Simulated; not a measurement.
# PbS: energies, forces and stress near the listed structure

A set of self-consistent runs on PbS under moves of single atoms, further strains and shifts, distortions that keep the symmetry, to map its energy surface near the listed cell.

Program: an electronic-structure code. Level of theory: DFT PBE, scalar-relativistic, plane waves, PAW. These are calculated values, not measurements.

## Step 1: The structure to begin with

The structure is orthorhombic, space group Cmcm (No. 63). Conventional cell: a = 4.160 Å, b = 11.983 Å, c = 4.279 Å, α = 90.00°, β = 90.00°, γ = 90.00°. Pb (site symmetry m2m) has 5 S at 2.69 to 2.99 Å as nearest neighbours. S (site symmetry m2m) is surrounded by 5 Pb at 2.69 to 2.99 Å.

Coordinates:

```cif
data_structure
_symmetry_space_group_name_H-M 'P 1'
_symmetry_Int_Tables_number 1
_cell_length_a 6.3421
_cell_length_b 6.3421
_cell_length_c 4.2793
_cell_angle_alpha 90.000
_cell_angle_beta 90.000
_cell_angle_gamma 141.710
_cell_volume 106.65
loop_
_atom_site_label
_atom_site_type_symbol
_atom_site_fract_x
_atom_site_fract_y
_atom_site_fract_z
_atom_site_occupancy
Pb1 Pb 0.86944 0.13056 0.75000 1
Pb2 Pb 0.13056 0.86944 0.25000 1
S1 S 0.64520 0.35480 0.75000 1
S2 S 0.35480 0.64520 0.25000 1
```

The structure comes from the Materials Project (structure only).

## Step 2: A change within the space group

What differs from the listed cell: strain xx, yy, zz, yz, xz, xy = +3.0, -8.4, -3.5, +0.0, +0.0, +0.0 %; atoms moved by 0.06 Å root mean square, at most 0.08 Å.

input.yaml

```yaml
crystal:
  lattice:
    - [2.1431832569, -5.4868895819, 0.0]
    - [2.1431832569, 5.4868895819, 0.0]
    - [0.0, 0.0, 4.1294591207]
  atoms:
    - { symbol: Pb, position: [0.8628993103, 0.1371006897, 0.75] }
    - { symbol: Pb, position: [0.1371006897, 0.8628993103, 0.25] }
    - { symbol: S, position: [0.6424810433, 0.3575189567, 0.75] }
    - { symbol: S, position: [0.3575189567, 0.6424810433, 0.25] }
basis:
  ecutwfc: 420
kpoints:
  mp_grid: { grid: [8, 8, 6] }
hamiltonian:
  xc: pbe
scf:
  occupations: { method: gaussian, width: 0.02 }
output:
  forces: true
  stress: true
  eigenvalues: true
  populations: true
```

Run with:

```bash
$ dft run input.yaml --threads 1 --pin off --max-ram 1331MiB --backend cpu --events-out ev --progress --plain --runs-dir out
```

Log:

```text
Warning: RAYON_NUM_THREADS=1 ignored (pool sized by the plan → 1); use --threads N
Engine: dft, x86_64-unknown-linux-gnu
Pseudopotentials: kind: paw
Pseudopotential: Pb, paw, valence charge 14, recommended cutoff 420 eV (normal), Pb.paw
Pseudopotential: S, paw, valence charge 6, recommended cutoff 420 eV (normal), S.paw
Functional definition: PBE
  parameter kappa = 0.804
  parameter beta = 0.06672455060314922
  exchange = pbe_x(kappa = kappa, mu = beta*pi^2/3)
  correlation = pbe_c(beta = beta)
Crystal: 4 atoms, lattice volume = 97.120 Å³
Basis set: ecut = 420 eV, 1869 PW (Γ), exchange–correlation on 80×80×60 points (8 copies of the dense FFT grid, shifted against one another)
Bands: 24, of which v1, the nominal top of the filled ones, is band 20 counted from 1 (19 counted from 0)
Symmetry: 8 space group operations
Space group: Cmcm (ITA 63), of the structure as read, at distance tolerance 4.6e-5 Å
k-points: 84 of 384
Non-local potential: Pb, projectors of the file, l = 0: 2, l = 1: 2, l = 2: 2, l = 3: 2
Non-local potential: S, projectors of the file, l = 0: 2, l = 1: 2, l = 2: 2
PAW form: soft (Blöchl's): semilocal exchange-correlation on the pseudo side does not see the compensation charge
PAW one-centre angular grid: Pb, 590 points (default); XC on 64 Gauss nodes
PAW one-centre angular grid: S, 110 points (default); XC on 64 Gauss nodes
Initial density: superposition of atomic densities (neutral atoms: chi_scale 0, normalization atom), corrected by the library's trained network
Initial wavefunctions: pseudopotential atomic-orbital guess
Functional: x = pbe(κ = 0.804, μ = 0.2195149727645171), c = pbe(β = 0.06672455060314922)
SCF iter   1: F=—  HF=-25618.296477 eV  |F-HF|=—  |Δ(HF+E_count)|=         —  Δρ=1.41e-3  dr2=1.54e-3  ethr=1.77e-3  ⟨swp⟩=7.7  Hψ=10912  notcnv=0
preconditioner: auto → Resta (q_TF=auto, 2.353 Å⁻¹)  ε∞=3.8  [insulator: Δε(μ)=1.247 eV  Ē_g=14.277 eV  σ=0.020 eV  W_gap=1.00  n_scr=26 (ndim 8)  ℏωp=23.8 eV  f_vac=0.000  D(μ)=0.00/eV (n_scr^D=0)  ε∞_Penn≈3.8]
SCF iter   2: F=—  HF=-25618.295587 eV  |F-HF|=—  |Δ(HF+E_count)|=   8.90e-4  Δρ=7.70e-4  dr2=5.04e-4  ethr=3.85e-6  ⟨swp⟩=2.2  Hψ=4672  notcnv=0
SCF iter   3: F=—  HF=-25618.295787 eV  |F-HF|=—  |Δ(HF+E_count)|=   2.01e-4  Δρ=2.24e-4  dr2=7.13e-5  ethr=1.26e-6  ⟨swp⟩=2.2  Hψ=3086  notcnv=0
SCF iter   4: F=—  HF=-25618.295672 eV  |F-HF|=—  |Δ(HF+E_count)|=   1.15e-4  Δρ=8.73e-5  dr2=1.01e-5  ethr=1.78e-7  ⟨swp⟩=2.2  Hψ=2729  notcnv=0
SCF iter   5: F=—  HF=-25618.295673 eV  |F-HF|=—  |Δ(HF+E_count)|=   8.74e-7  Δρ=2.21e-5  dr2=6.10e-7  ethr=2.53e-8  ⟨swp⟩=2.0  Hψ=3696  notcnv=0
SCF iter   6: F=—  HF=-25618.295673 eV  |F-HF|=—  |Δ(HF+E_count)|=   2.56e-8  Δρ=1.03e-5  dr2=1.44e-7  ethr=2.50e-10  ⟨swp⟩=6.8  Hψ=9802  notcnv=0
SCF iter   7: F=-25618.295673 eV  HF=-25618.295673 eV  |F-HF|=1.06e-8  |Δ(HF+E_count)|=   1.61e-8  Δρ=3.22e-6  dr2=1.51e-8  ethr=2.50e-10  ⟨swp⟩=5.0  Hψ=7740  notcnv=0
SCF 1 converged in 7 iterations: F = -25618.295673 eV  dr2 = 1.51e-8
SCF converged after 7 iterations
Free energy (F): -25618.295673 eV
Harris-Foulkes:  -25618.295673 eV  (|F-HF|=1.06e-8)
Internal energy: -25618.295673 eV  (E = F + TS)
E sigma→0 (E₀):  -25618.295673 eV
Fermi energy:    9.331130 eV
--- Per-component energies (eV) ---
  E_band       = -79.543032
  E_kinetic    = 795.650868
  E_local      = -2419.023979  (includes V_loc(G=0)·N_el)
  E_nonlocal   = 758.098585
  E_hartree    = 952.779488
  E_xc         = -638.798395
  E_vxc        = -443.567710  (∫ρ·V_xc dr)
  E_paw        = -22010.211003  (= ΣΔE_a)
  E_vpaw       = -676.262300  (= ΣTr[D̂ρ^β])
  E_aug_tail   = 0.000104  (compensation charges beyond the density's cutoff)
  E_ewald      = -3056.791339
  E_smearing   = -0.000000  (= −TS)
  E_closure    = 0.000000  (closes the sum)
  Σ components = -25618.295673   (vs F -25618.295673, Δ=0.00e0)
--- Forces (eV/Å), atoms counted from 1 ---
  atom   1  Pb     0.00000000    -2.37983642     0.00000000
  atom   2  Pb    -0.00000000     2.37983642    -0.00000000
  atom   3  S     -0.00000000     2.00470108    -0.00000000
  atom   4  S      0.00000000    -2.00470108     0.00000000
  max |Σ_I F_I| component: 0.00e0 eV/Å
--- Stress (GPa, compression-positive) ---
        3.235428      -0.000000      -0.000000
       -0.000000      21.461870      -0.000000
       -0.000000      -0.000000       5.246005
  P = ⅓ Tr σ = 9.9811 GPa (99.811 kbar)
--- Band table (eV; the first three rows and the last of 84) ---
  k-point 0: bands = ["-7.8490", "-7.6083", "-7.5456", "-7.5436", "-7.5126", "-7.5072", "-7.4726", "-7.4664", "-7.4183", "-7.3671", "-4.9984", "-2.4083", "1.6582", "3.0599", "4.0572", "5.5084", "5.5836", "6.6698", "7.4719", "8.2756", "13.1177", "13.3084", "13.9075", "14.4531"]
  k-point 1: bands = ["-7.8247", "-7.6181", "-7.5524", "-7.5231", "-7.5187", "-7.5076", "-7.5056", "-7.4384", "-7.4109", "-7.3831", "-4.8157", "-2.4981", "1.3880", "2.7354", "4.2558", "5.7365", "5.8147", "6.8488", "7.6645", "8.1393", "12.4922", "12.6665", "12.7791", "13.7247"]
  k-point 2: bands = ["-7.7657", "-7.6488", "-7.5490", "-7.5421", "-7.5403", "-7.4985", "-7.4836", "-7.4187", "-7.4168", "-7.4029", "-4.2993", "-2.8746", "1.1008", "2.0116", "4.8139", "5.9932", "6.4339", "7.2084", "7.9454", "8.1590", "10.8327", "11.2129", "11.2634", "12.1245"]
  k-point 83: bands = ["-7.6964", "-7.6964", "-7.5361", "-7.5361", "-7.4942", "-7.4942", "-7.4600", "-7.4600", "-7.4262", "-7.4262", "-3.4782", "-3.4782", "0.6229", "0.6229", "6.9149", "6.9149", "7.3260", "7.3260", "7.9767", "7.9767", "10.6614", "10.6614", "11.7999", "11.7999"]
--- Löwdin populations: 4 sites ---
  site symbol       q [e]
     0     Pb     13.5030
     1     Pb     13.5030
     2      S      6.4068
     3      S      6.4068
  spilling = 0.004510 (of n_electrons = 40.000000)
```

It took 29 s on 1 thread of an x86-64 CPU, shared host; peak memory 0.47 GiB.

By site:

| atom | Löwdin electrons |
| --- | --- |
| Pb1 | 13.50 |
| Pb2 | 13.50 |
| S3 | 6.41 |
| S4 | 6.41 |

The Löwdin counts miss 0.18 of the 40 electrons, which the atomic orbitals do not span, so they are no charges.

## Step 3: Changed: mp_grid.grid [6, 6, 5]

Edit input.yaml of step 2 so:

```diff
@@ -13,3 +13,3 @@
 kpoints:
-  mp_grid: { grid: [8, 8, 6] }
+  mp_grid: { grid: [6, 6, 5] }
 hamiltonian:
@@ -20,4 +20,3 @@
   forces: true
+  eigenvalues: true
   stress: true
-  eigenvalues: true
-  populations: true
```

Run with:

```bash
$ dft run input.yaml --threads 1 --pin off --max-ram 1331MiB --backend cpu --events-out ev --progress --plain --runs-dir out
```

Log:

```text
Warning: RAYON_NUM_THREADS=1 ignored (pool sized by the plan → 1); use --threads N
[... 9 set-up lines as earlier in the session ...]
Crystal: 4 atoms, lattice volume = 97.120 Å³
Basis set: ecut = 420 eV, 1869 PW (Γ), exchange–correlation on 80×80×60 points (8 copies of the dense FFT grid, shifted against one another)
Bands: 24, of which v1, the nominal top of the filled ones, is band 20 counted from 1 (19 counted from 0)
[... 2 set-up lines as earlier in the session ...]
k-points: 39 of 180
[... 8 set-up lines as earlier in the session ...]
SCF iter   1: F=—  HF=-25618.294776 eV  |F-HF|=—  |Δ(HF+E_count)|=         —  Δρ=1.42e-3  dr2=1.53e-3  ethr=1.77e-3  ⟨swp⟩=8.0  Hψ=5006  notcnv=0
preconditioner: auto → Resta (q_TF=auto, 2.353 Å⁻¹)  ε∞=3.8  [insulator: Δε(μ)=1.398 eV  Ē_g=14.281 eV  σ=0.020 eV  W_gap=1.00  n_scr=26 (ndim 8)  ℏωp=23.8 eV  f_vac=0.000  D(μ)=0.00/eV (n_scr^D=0)  ε∞_Penn≈3.8]
SCF iter   2: F=—  HF=-25618.293897 eV  |F-HF|=—  |Δ(HF+E_count)|=   8.79e-4  Δρ=7.82e-4  dr2=5.29e-4  ethr=3.81e-6  ⟨swp⟩=2.2  Hψ=2163  notcnv=0
SCF iter   3: F=—  HF=-25618.294098 eV  |F-HF|=—  |Δ(HF+E_count)|=   2.01e-4  Δρ=2.48e-4  dr2=8.12e-5  ethr=1.32e-6  ⟨swp⟩=2.9  Hψ=1692  notcnv=0
SCF iter   4: F=—  HF=-25618.293982 eV  |F-HF|=—  |Δ(HF+E_count)|=   1.15e-4  Δρ=9.82e-5  dr2=1.25e-5  ethr=2.03e-7  ⟨swp⟩=2.2  Hψ=1250  notcnv=0
SCF iter   5: F=—  HF=-25618.293983 eV  |F-HF|=—  |Δ(HF+E_count)|=   2.75e-7  Δρ=1.95e-5  dr2=4.92e-7  ethr=3.12e-8  ⟨swp⟩=2.0  Hψ=1716  notcnv=0
SCF iter   6: F=—  HF=-25618.293983 eV  |F-HF|=—  |Δ(HF+E_count)|=   4.37e-8  Δρ=1.03e-5  dr2=1.38e-7  ethr=2.50e-10  ⟨swp⟩=7.2  Hψ=4656  notcnv=0
SCF iter   7: F=-25618.293983 eV  HF=-25618.293983 eV  |F-HF|=1.24e-8  |Δ(HF+E_count)|=   1.36e-8  Δρ=3.45e-6  dr2=1.71e-8  ethr=2.50e-10  ⟨swp⟩=5.0  Hψ=3525  notcnv=0
SCF 1 converged in 7 iterations: F = -25618.293983 eV  dr2 = 1.71e-8
SCF converged after 7 iterations
Free energy (F): -25618.293983 eV
Harris-Foulkes:  -25618.293983 eV  (|F-HF|=1.24e-8)
Internal energy: -25618.293983 eV  (E = F + TS)
E sigma→0 (E₀):  -25618.293983 eV
Fermi energy:    9.373753 eV
--- Per-component energies (eV) ---
  E_band       = -79.562308
  E_kinetic    = 795.647693
  E_local      = -2419.004710  (includes V_loc(G=0)·N_el)
  E_nonlocal   = 758.107007
  E_hartree    = 952.762311
  E_xc         = -638.792606
  E_vxc        = -443.560730  (∫ρ·V_xc dr)
  E_paw        = -22010.222441  (= ΣΔE_a)
  E_vpaw       = -676.279111  (= ΣTr[D̂ρ^β])
  E_aug_tail   = 0.000104  (compensation charges beyond the density's cutoff)
  E_ewald      = -3056.791339
  E_smearing   = -0.000000  (= −TS)
  E_closure    = -0.000000  (closes the sum)
  Σ components = -25618.293983   (vs F -25618.293983, Δ=0.00e0)
--- Forces (eV/Å), atoms counted from 1 ---
  atom   1  Pb     0.00000000    -2.38437052     0.00000000
  atom   2  Pb    -0.00000000     2.38437052    -0.00000000
  atom   3  S     -0.00000000     2.00324206    -0.00000000
  atom   4  S      0.00000000    -2.00324206     0.00000000
  max |Σ_I F_I| component: 4.44e-16 eV/Å
--- Stress (GPa, compression-positive) ---
        3.277156      -0.000000      -0.000000
       -0.000000      21.419184      -0.000000
       -0.000000      -0.000000       5.251995
  P = ⅓ Tr σ = 9.9828 GPa (99.828 kbar)
--- Band table (eV; the first three rows and the last of 39) ---
  k-point 0: bands = ["-7.8500", "-7.6093", "-7.5470", "-7.5448", "-7.5142", "-7.5087", "-7.4741", "-7.4676", "-7.4195", "-7.3684", "-4.9981", "-2.4076", "1.6575", "3.0599", "4.0574", "5.5088", "5.5839", "6.6703", "7.4727", "8.2761", "13.1172", "13.3082", "13.9074", "14.4530"]
  k-point 1: bands = ["-7.8158", "-7.6235", "-7.5529", "-7.5301", "-7.5166", "-7.5134", "-7.5049", "-7.4346", "-7.4100", "-7.3907", "-4.7366", "-2.5441", "1.3045", "2.6078", "4.3420", "5.8125", "5.9131", "6.9198", "7.7462", "8.0853", "12.2249", "12.3499", "12.4047", "13.4048"]
  k-point 2: bands = ["-7.7398", "-7.6680", "-7.5571", "-7.5530", "-7.5321", "-7.5032", "-7.4714", "-7.4341", "-7.4120", "-7.4035", "-4.0212", "-3.1248", "1.1284", "1.7139", "5.1064", "5.9064", "6.7332", "7.2686", "8.0372", "8.3455", "10.3094", "10.6754", "10.9964", "11.5822"]
  k-point 38: bands = ["-7.7343", "-7.6634", "-7.5406", "-7.5283", "-7.5044", "-7.4910", "-7.4636", "-7.4607", "-7.4423", "-7.4127", "-3.8456", "-3.1711", "0.3354", "1.1237", "6.4057", "6.9007", "7.2818", "7.3490", "7.9455", "8.4449", "10.0733", "11.1910", "11.6166", "12.3987"]
```

Wall time 11 s (1 thread of an x86-64 CPU, shared host); peak memory 0.41 GiB.

| run | ending | energy change | pressure (GPa) | gap (eV) | force (eV/Å) | cycles | time |
| --- | --- | --- | --- | --- | --- | --- | --- |
| step 2 | converged | 0 | 10.0 | 1.25 | 2.38 | 7 | 29 s |
| variant | converged | +0.4 meV/atom | 10.0 | 1.40 | 2.38 | 7 | 11 s |

Changing the k-point mesh moves the energy by +0.4 meV/atom, and the gap on the mesh goes from 1.25 to 1.40 eV. Sampling errors of the energy have no fixed sign. A gap read on a mesh depends on which points the mesh holds, and a coarse mesh shifts the density too. Cost: 11 s against 29 s.

## Step 4: One atom moved

What differs from the listed cell: atom 4 (S) moved by 0.09 Å.

input.yaml

```yaml
crystal:
  lattice:
    - [2.079952695, -5.991296865, 0.0]
    - [2.079952695, 5.991296865, 0.0]
    - [0.0, 0.0, 4.27932094]
  atoms:
    - { symbol: Pb, position: [0.86943665, 0.13056335, 0.75] }
    - { symbol: Pb, position: [0.13056335, 0.86943665, 0.25] }
    - { symbol: S, position: [0.64520291, 0.35479709, 0.75] }
    - { symbol: S, position: [0.3764321974, 0.6668380174, 0.25] }
basis:
  ecutwfc: 420
kpoints:
  mp_grid: { grid: [8, 8, 6] }
hamiltonian:
  xc: pbe
scf:
  occupations: { method: gaussian, width: 0.02 }
output:
  forces: true
  stress: true
  eigenvalues: true
```

Run with:

```bash
$ dft run input.yaml --threads 1 --pin off --max-ram 1331MiB --backend cpu --events-out ev --progress --plain --runs-dir out
```

Log:

```text
Warning: RAYON_NUM_THREADS=1 ignored (pool sized by the plan → 1); use --threads N
[... 9 set-up lines as earlier in the session ...]
Crystal: 4 atoms, lattice volume = 106.654 Å³
Basis set: ecut = 420 eV, 2077 PW (Γ), exchange–correlation on 90×90×60 points (8 copies of the dense FFT grid, shifted against one another)
Bands: 24, of which v1, the nominal top of the filled ones, is band 20 counted from 1 (19 counted from 0)
Symmetry: 2 space group operations
Space group: Pm (ITA 6), of the structure as read, at distance tolerance 4.7e-5 Å
k-points: 136 of 384 (time reversal used)
[... 8 set-up lines as earlier in the session ...]
SCF iter   1: F=—  HF=-25618.976340 eV  |F-HF|=—  |Δ(HF+E_count)|=         —  Δρ=9.48e-4  dr2=9.11e-4  ethr=1.77e-3  ⟨swp⟩=7.4  Hψ=16727  notcnv=0
preconditioner: auto → Resta (q_TF=auto, 2.317 Å⁻¹)  ε∞=3.6  [insulator: Δε(μ)=1.229 eV  Ē_g=13.973 eV  σ=0.020 eV  W_gap=1.00  n_scr=26 (ndim 8)  ℏωp=22.7 eV  f_vac=0.000  D(μ)=0.00/eV (n_scr^D=0)  ε∞_Penn≈3.6]
SCF iter   2: F=—  HF=-25618.974387 eV  |F-HF|=—  |Δ(HF+E_count)|=   1.95e-3  Δρ=5.75e-4  dr2=3.87e-4  ethr=2.28e-6  ⟨swp⟩=2.1  Hψ=7338  notcnv=0
SCF iter   3: F=—  HF=-25618.974572 eV  |F-HF|=—  |Δ(HF+E_count)|=   1.85e-4  Δρ=2.47e-4  dr2=6.20e-5  ethr=9.68e-7  ⟨swp⟩=2.0  Hψ=5987  notcnv=0
SCF iter   4: F=—  HF=-25618.974508 eV  |F-HF|=—  |Δ(HF+E_count)|=   6.40e-5  Δρ=1.13e-4  dr2=1.22e-5  ethr=1.55e-7  ⟨swp⟩=2.3  Hψ=6042  notcnv=0
SCF iter   5: F=—  HF=-25618.974508 eV  |F-HF|=—  |Δ(HF+E_count)|=   7.00e-8  Δρ=2.00e-5  dr2=5.37e-7  ethr=3.05e-8  ⟨swp⟩=2.1  Hψ=5850  notcnv=0
SCF iter   6: F=—  HF=-25618.974508 eV  |F-HF|=—  |Δ(HF+E_count)|=   2.59e-7  Δρ=1.21e-5  dr2=1.63e-7  ethr=2.50e-10  ⟨swp⟩=6.9  Hψ=17058  notcnv=0
SCF iter   7: F=-25618.974508 eV  HF=-25618.974508 eV  |F-HF|=1.23e-8  |Δ(HF+E_count)|=   3.41e-8  Δρ=4.06e-6  dr2=1.59e-8  ethr=2.50e-10  ⟨swp⟩=4.6  Hψ=12086  notcnv=0
SCF 1 converged in 7 iterations: F = -25618.974508 eV  dr2 = 1.59e-8
SCF converged after 7 iterations
Free energy (F): -25618.974508 eV
Harris-Foulkes:  -25618.974508 eV  (|F-HF|=1.23e-8)
Internal energy: -25618.974508 eV  (E = F + TS)
E sigma→0 (E₀):  -25618.974508 eV
Fermi energy:    8.062351 eV
--- Per-component energies (eV) ---
  E_band       = -124.164576
  E_kinetic    = 787.438156
  E_local      = -2525.096469  (includes V_loc(G=0)·N_el)
  E_nonlocal   = 757.273507
  E_hartree    = 984.988581
  E_xc         = -636.109722
  E_vxc        = -439.868088  (∫ρ·V_xc dr)
  E_paw        = -22008.671234  (= ΣΔE_a)
  E_vpaw       = -673.893776  (= ΣTr[D̂ρ^β])
  E_aug_tail   = 0.000098  (compensation charges beyond the density's cutoff)
  E_ewald      = -2978.797424
  E_smearing   = -0.000000  (= −TS)
  E_closure    = 0.000000  (closes the sum)
  Σ components = -25618.974508   (vs F -25618.974508, Δ=0.00e0)
--- Forces (eV/Å), atoms counted from 1 ---
  atom   1  Pb     0.03855072    -0.07972268     0.00000000
  atom   2  Pb    -0.00158074     0.07629270     0.00000000
  atom   3  S      0.09892359     0.10815867     0.00000000
  atom   4  S     -0.13588997    -0.10472561     0.00000000
  max |Σ_I F_I| component: 3.61e-6 eV/Å
--- Stress (GPa, compression-positive) ---
        1.033585       0.237176       0.000000
        0.237176       1.393214       0.000000
        0.000000       0.000000       0.967077
  P = ⅓ Tr σ = 1.1313 GPa (11.313 kbar)
--- Band table (eV; the first three rows and the last of 136) ---
  k-point 0: bands = ["-8.9062", "-8.8075", "-8.7971", "-8.7966", "-8.7617", "-8.7563", "-8.7462", "-8.7417", "-8.7251", "-8.6825", "-5.4787", "-3.6933", "0.7110", "1.6523", "3.3029", "4.5607", "5.1281", "5.8508", "6.0164", "7.0057", "12.0506", "12.1661", "12.5184", "13.0798"]
  k-point 1: bands = ["-8.8895", "-8.8077", "-8.8004", "-8.7830", "-8.7669", "-8.7632", "-8.7556", "-8.7303", "-8.7205", "-8.6928", "-5.3224", "-3.7003", "0.3057", "1.2693", "3.4657", "4.9842", "5.3293", "6.0198", "6.3752", "6.8350", "11.4948", "11.6784", "11.8657", "12.3253"]
  k-point 2: bands = ["-8.8550", "-8.8127", "-8.7893", "-8.7833", "-8.7805", "-8.7631", "-8.7486", "-8.7232", "-8.7173", "-8.7154", "-4.8853", "-3.8439", "-0.2329", "0.4742", "3.9902", "5.3910", "5.8520", "6.3672", "6.7460", "7.1064", "10.0774", "10.2296", "10.5683", "11.2372"]
  k-point 135: bands = ["-8.8400", "-8.8363", "-8.7797", "-8.7757", "-8.7645", "-8.7599", "-8.7334", "-8.7298", "-8.7236", "-8.7227", "-4.2406", "-4.2371", "-0.5713", "-0.5682", "6.2117", "6.2421", "6.3071", "6.3205", "7.0292", "7.0476", "9.1871", "9.1919", "10.6673", "10.7193"]
```

Wall time 65 s (1 thread of an x86-64 CPU, shared host); peak memory 0.56 GiB.

(Part 1 of 2 ends here.)
